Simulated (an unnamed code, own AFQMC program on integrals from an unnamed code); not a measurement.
**GeO (triplet): AFQMC on the coupled-cluster ladder at distance Ge1–O2 = 2.588 Å, cc-pVDZ**

Aim: compute GeO (triplet) with auxiliary-field quantum Monte Carlo on the same integrals as coupled cluster, and set the energies side by side.

Method: cc-pVDZ, frozen cores; program: unnamed code, Gaussian basis, and an in-house AFQMC program on its integrals; all values are calculated.

To be run: PBE (unrestricted); r2SCAN (unrestricted); PBE0 (unrestricted); B3LYP (unrestricted); wB97M-V (unrestricted); B2PLYP (unrestricted); CCSD(T) on UHF; CCSDT(Q) on UHF; Phaseless AFQMC, CISD trial on UHF; Phaseless AFQMC, single-determinant trial on UHF.

13 further runs of the same task are left out: 1 for a known fault of the program, 4 that didn't finish, 8 set aside as unsound or not needed.

## (1) The system

The geometry derives from a PBE0/def2-TZVP stationary point (not a proven minimum). One bond is set to the value named and the two fragments are kept rigid. No spin-orbit coupling is included. The filled d shell of Ge may be among the frozen orbitals whatever the setting's name suggests; the logs give the count.

2 atoms, charge 0, spin multiplicity 3.

Atoms are counted from 1 here; the program's logs count them from 0.

No contacts short enough for the rule that draws bonds.

As a file:

```csv
atom,x (Å),y (Å),z (Å)
Ge1,0.00000,0.00000,0.00000
O2,0.00000,0.00000,2.58800
```

## (2) PBE (unrestricted)

File in.yaml:

```yaml
crystal:
  periodic: [false, false, false]
  atoms:
    - {symbol: Ge, position_ang: [0.000000, 0.000000, 0.000000]}
    - {symbol: O, position_ang: [0.000000, 0.000000, 2.588000]}
basis:
  gaussian: {orbitals: cc-pVDZ}
magnetization: {spin_polarized: true, initial_magnetization: 2}
hamiltonian: {xc: {name: PBE}}
output: {orbitals: {seedname: orbitals}}
```

Run with:

```console
dft run in.yaml --threads 1 --pin off --events-out ev --progress --plain --max-ram 1382MiB
```

The program printed:

```text
Functional definition: PBE
  name "PBE"
  cite "Perdew, Burke & Ernzerhof, Phys. Rev. Lett. 77, 3865 (1996) doi:10.1103/PhysRevLett.77.3865"
  parent pbe
  parameter kappa = 0.804
  parameter beta = 0.06672455060314922
  exchange = pbe_x(kappa = kappa, mu = beta*pi^2/3)
  correlation = pbe_c(beta = beta)
458 factors; integrals over basis functions are off by at most 7.5e-4 eV
mean field evaluation 1: about -58543.4691 eV, gradient 3.0e1 eV
mean field evaluation 2: about -58421.5365 eV, gradient 1.0e2 eV
mean field evaluation 4: about -58501.5109 eV, gradient 7.7e1 eV
mean field evaluation 8: about -58547.7113 eV, gradient 9.2e0 eV
mean field evaluation 16: about -58548.7719 eV, gradient 1.0e0 eV
mean field evaluation 32: about -58548.6426 eV, gradient 4.4e-5 eV
mean field evaluation 64: about -58548.8762 eV, gradient 9.8e-4 eV
mean field evaluation 96: about -58548.8762 eV, gradient 6.5e-4 eV
mean field evaluation 128: about -58547.4218 eV, gradient 6.8e0 eV
mean field evaluation 160: about -58548.8748 eV, gradient 3.5e-1 eV
mean field -58548.87616451 eV, -2151.6315131919 hartree, gradient 1.1e-5 eV, S^2 2.054343; 12 other end points of the search recorded, 0 dependent functions left out
reference -58548.87618775 eV, -2151.6315140462 hartree; 21, 19 occupied and 20, 22 virtual orbitals, 458 factors
Total energy: -58548.87618775 eV, -2151.6315140462 hartree
```

Wall time 4 s (1 thread of Intel Xeon 6975P-C (Granite Rapids), shared host).

From the report: ⟨S²⟩ of the determinant 2.054 (pure triplet: 2.00).

## (3) r2SCAN (unrestricted)

in.yaml: that of step 2 with these lines changed.

```diff
@@ -8,3 +8,2 @@
 magnetization: {spin_polarized: true, initial_magnetization: 2}
-hamiltonian: {xc: {name: PBE}}
-output: {orbitals: {seedname: orbitals}}
+hamiltonian: {xc: {name: r2SCAN}}
```

Launched as before.

The program printed, shortened:

```text
Functional definition: r2SCAN
  name "r2SCAN"
  cite "Furness, Kaplan, Ning, Perdew & Sun, J. Phys. Chem. Lett. 11, 8208 (2020) doi:10.1021/acs.jpclett.0c02405"
  cite "Furness, Kaplan, Ning, Perdew & Sun, J. Phys. Chem. Lett. 11, 9248 (2020) doi:10.1021/acs.jpclett.0c03077"
  parent r2scan
[...]
458 factors; integrals over basis functions are off by at most 7.5e-4 eV
[...]
mean field -58558.03690394 eV, -2151.9681641567 hartree, gradient 2.7e-5 eV, S^2 2.156159; 13 other end points of the search recorded, 0 dependent functions left out
reference -58558.03691184 eV, -2151.9681644473 hartree; 21, 19 occupied and 20, 22 virtual orbitals, 458 factors
Total energy: -58558.03691184 eV, -2151.9681644473 hartree
```

It took 8.5 s on 1 thread of Intel Xeon 6975P-C (Granite Rapids), shared host.

From the report: ⟨S²⟩ of the determinant 2.156 (pure triplet: 2.00).

## (4) PBE0 (unrestricted)

in.yaml: that of step 3 with these lines changed.

```diff
@@ -8,2 +8,3 @@
 magnetization: {spin_polarized: true, initial_magnetization: 2}
-hamiltonian: {xc: {name: r2SCAN}}
+hamiltonian: {xc: {name: PBE0}}
+output: {orbitals: {seedname: orbitals}}
```

Same command.

The program printed, shortened:

```text
Functional definition: PBE0
  name "PBE0"
  cite "Adamo & Barone, J. Chem. Phys. 110, 6158 (1999) doi:10.1063/1.478522"
  cite "Perdew, Burke & Ernzerhof, Phys. Rev. Lett. 77, 3865 (1996) doi:10.1103/PhysRevLett.77.3865"
  parent pbe
[...]
458 factors; integrals over basis functions are off by at most 7.5e-4 eV
[...]
mean field -58549.92375185 eV, -2151.6700113169 hartree, gradient 1.2e-5 eV, S^2 2.082224; 4 other end points of the search recorded, 0 dependent functions left out
reference -58549.92376944 eV, -2151.6700119633 hartree; 21, 19 occupied and 20, 22 virtual orbitals, 458 factors
Total energy: -58549.92376944 eV, -2151.6700119633 hartree
```

It took 1.3 s on 1 thread of Intel Xeon 6975P-C (Granite Rapids), shared host.

From the report: ⟨S²⟩ of the determinant 2.082 (pure triplet: 2.00).

## (5) B3LYP (unrestricted)

in.yaml: that of step 4 with these lines changed.

```diff
@@ -8,3 +8,2 @@
 magnetization: {spin_polarized: true, initial_magnetization: 2}
-hamiltonian: {xc: {name: PBE0}}
-output: {orbitals: {seedname: orbitals}}
+hamiltonian: {xc: {name: B3LYP}}
```

The command is unchanged.

The program printed, shortened:

```text
Functional definition: B3LYP
  name "B3LYP"
  cite "Stephens, Devlin, Chabalowski & Frisch, J. Phys. Chem. 98, 11623 (1994) doi:10.1021/j100096a001"
  cite "Becke, Phys. Rev. A 38, 3098 (1988) doi:10.1103/PhysRevA.38.3098"
  cite "Lee, Yang & Parr, Phys. Rev. B 37, 785 (1988) doi:10.1103/PhysRevB.37.785"
  cite "Vosko, Wilk & Nusair, Can. J. Phys. 58, 1200 (1980) doi:10.1139/p80-159"
[...]
458 factors; integrals over basis functions are off by at most 7.5e-4 eV
[...]
mean field -58560.66815108 eV, -2152.0648607057 hartree, gradient 8.4e-6 eV, S^2 2.078644; 7 other end points of the search recorded, 0 dependent functions left out
reference -58560.66830989 eV, -2152.0648665418 hartree; 21, 19 occupied and 20, 22 virtual orbitals, 458 factors
Total energy: -58560.66830989 eV, -2152.0648665418 hartree
```

Run time: 1.7 s. Hardware: 1 thread of Intel Xeon 6975P-C (Granite Rapids), shared host.

From the report: ⟨S²⟩ of the determinant 2.079 (pure triplet: 2.00).

## (6) wB97M-V (unrestricted)

in.yaml: that of step 5 with these lines changed.

```diff
@@ -8,2 +8,3 @@
 magnetization: {spin_polarized: true, initial_magnetization: 2}
-hamiltonian: {xc: {name: B3LYP}}
+hamiltonian: {xc: {name: wB97M-V}}
+output: {orbitals: {seedname: orbitals}}
```

Launched as before.

The program printed, shortened:

```text
Functional definition: wB97M-V
  name "wB97M-V"
  cite "Mardirossian & Head-Gordon, J. Chem. Phys. 144, 214110 (2016) doi:10.1063/1.4952647"
  cite "Becke, J. Chem. Phys. 107, 8554 (1997) doi:10.1063/1.475007"
  cite "Vydrov & Van Voorhis, J. Chem. Phys. 133, 244103 (2010) doi:10.1063/1.3521275"
  # Of w^i u^j: cxij and so on, Table III.
[...]
  gx(w, u) = 1 - cx + cx01*u + cx10*w
  gss(w, u) = css00 + css04*u^4 + css10*w + css20*w^2 + css43*w^4*u^3
  gos(w, u) = cos00 + cos10*w + (cos20 + cos21*u)*w^2 + (cos60 + cos61*u)*w^6
[...]
      + integral(e_c_pw_mod_opposite_spin*gos(b97_w_opposite, b97_u_opposite)) + vv10(b, c)
458 factors; integrals over basis functions are off by at most 7.5e-4 eV
107 factors; integrals over basis functions are off by at most 2.7e-5 eV
[...]
mean field -58555.52406749 eV, -2151.8758191207 hartree, gradient 2.3e-6 eV, S^2 2.093793; 7 other end points of the search recorded, 0 dependent functions left out
reference -58555.52409221 eV, -2151.8758200288 hartree; 21, 19 occupied and 20, 22 virtual orbitals, 458 factors
Total energy: -58555.52409221 eV, -2151.8758200288 hartree
```

Wall time 8 s (1 thread of Intel Xeon 6975P-C (Granite Rapids), shared host).

From the report: ⟨S²⟩ of the determinant 2.094 (pure triplet: 2.00).

## (7) B2PLYP (unrestricted)

in.yaml: that of step 6 with these lines changed.

```diff
@@ -8,3 +8,3 @@
 magnetization: {spin_polarized: true, initial_magnetization: 2}
-hamiltonian: {xc: {name: wB97M-V}}
-output: {orbitals: {seedname: orbitals}}
+hamiltonian: {xc: {name: B2PLYP}}
+correlation: {electrons: outside_noble_gas}
```

Launched as before.

The program printed, shortened:

```text
Functional definition: B2PLYP
  name "B2PLYP"
  cite "Grimme, J. Chem. Phys. 124, 034108 (2006) doi:10.1063/1.2148954"
  cite "Becke, Phys. Rev. A 38, 3098 (1988) doi:10.1103/PhysRevA.38.3098"
  cite "Lee, Yang & Parr, Phys. Rev. B 37, 785 (1988) doi:10.1103/PhysRevB.37.785"
[...]
458 factors; integrals over basis functions are off by at most 7.5e-4 eV
[...]
mean field -58544.49740070 eV, -2151.4705965900 hartree, gradient 3.3e-6 eV, S^2 2.342953; 11 other end points of the search recorded, 0 dependent functions left out
15 core orbitals not correlated: weight in the atoms' cores, before any rotation towards them, 1.000 or more for the frozen orbitals, at most 0.000 for the correlated occupied ones
reference -58544.49750419 eV, -2151.4706003932 hartree; 6, 4 occupied and 20, 22 virtual orbitals, 458 factors
second order -6.26304242 eV of doubles, -0.00000000 eV of singles
Total energy: -58546.18852564 eV, -2151.5327442853 hartree
```

It took 4.3 s on 1 thread of Intel Xeon 6975P-C (Granite Rapids), shared host.

From the report: ⟨S²⟩ of the determinant 2.343 (pure triplet: 2.00).

## (8) CCSD(T) on UHF

in.yaml: that of step 7 with these lines changed.

```diff
@@ -8,3 +8,2 @@
 magnetization: {spin_polarized: true, initial_magnetization: 2}
-hamiltonian: {xc: {name: B2PLYP}}
-correlation: {electrons: outside_noble_gas}
+correlation: {method: ccsd_t, electrons: outside_noble_gas, hamiltonian_folder: ham}
```

Same command.

The program printed, shortened:

```text
Functional definition: HF
  name "HF"
  cite "Fock, Z. Phys. 61, 126 (1930) doi:10.1007/BF01340294"
  parent pbe
[...]
458 factors; integrals over basis functions are off by at most 7.5e-4 eV
[...]
mean field -58506.56762513 eV, -2150.0767030478 hartree, gradient 2.0e-6 eV, S^2 2.732273; 54 other end points of the search recorded, 0 dependent functions left out
determinant -58506.56762513 eV, -2150.0767030478 hartree, with singles and doubles -58512.11256266 eV, -2150.2804757433 hartree
determinant -58506.52714732 eV, -2150.0752155155 hartree, with singles and doubles -58511.72380329 eV, -2150.2661891000 hartree
determinant -58506.51183234 eV, -2150.0746527005 hartree, with singles and doubles -58512.01468894 eV, -2150.2768789504 hartree
determinant -58506.24935208 eV, -2150.0650067287 hartree, with singles and doubles -58511.21142848 eV, -2150.2473596732 hartree
[...]
determinant -58505.63734370 eV, -2150.0425158357 hartree, with singles and doubles -58512.05395507 eV, -2150.2783219542 hartree
determinant -58505.29472715 eV, -2150.0299249099 hartree, with singles and doubles -58512.02832647 eV, -2150.2773801204 hartree
determinant -58505.81949494 eV, -2150.0492097704 hartree, with singles and doubles -58512.16655273 eV, -2150.2824598419 hartree
15 core orbitals not correlated: weight in the atoms' cores, before any rotation towards them, 1.000 or more for the frozen orbitals, at most 0.000 for the correlated occupied ones
reference -58506.56762513 eV, -2150.0767030478 hartree; 6, 4 occupied and 20, 22 virtual orbitals, 458 factors
second order -4.26700439 eV of doubles, -0.00000000 eV of singles
cycle   1  -5.65038964 eV  change   -2.8e-6 eV  update   4.4e-6
perturbative correction -0.23038917 eV, -0.0084666459 hartree
WARN: the results are in doubt because among natural orbitals full CI differs from the method by -0.102 eV
Total energy: -58512.44840394 eV, -2150.2928176828 hartree
In doubt: among natural orbitals full CI differs from the method by -0.102 eV
```

Wall time 21 s (1 thread of Intel Xeon 6975P-C (Granite Rapids), shared host).

From the report: ⟨S²⟩ of the determinant 2.732 (pure triplet: 2.00); correlation -5.8808 eV; T1 0.092; largest double amplitude 0.15. The determinant is far from a pure spin state, so its energy mixes those of several spin states (harmless only where they are near-degenerate, as at dissociation). Mind the lines of doubt at the end of the log.

This run also writes the integrals to the folder ham.

(Continued in part 2 of 2.)
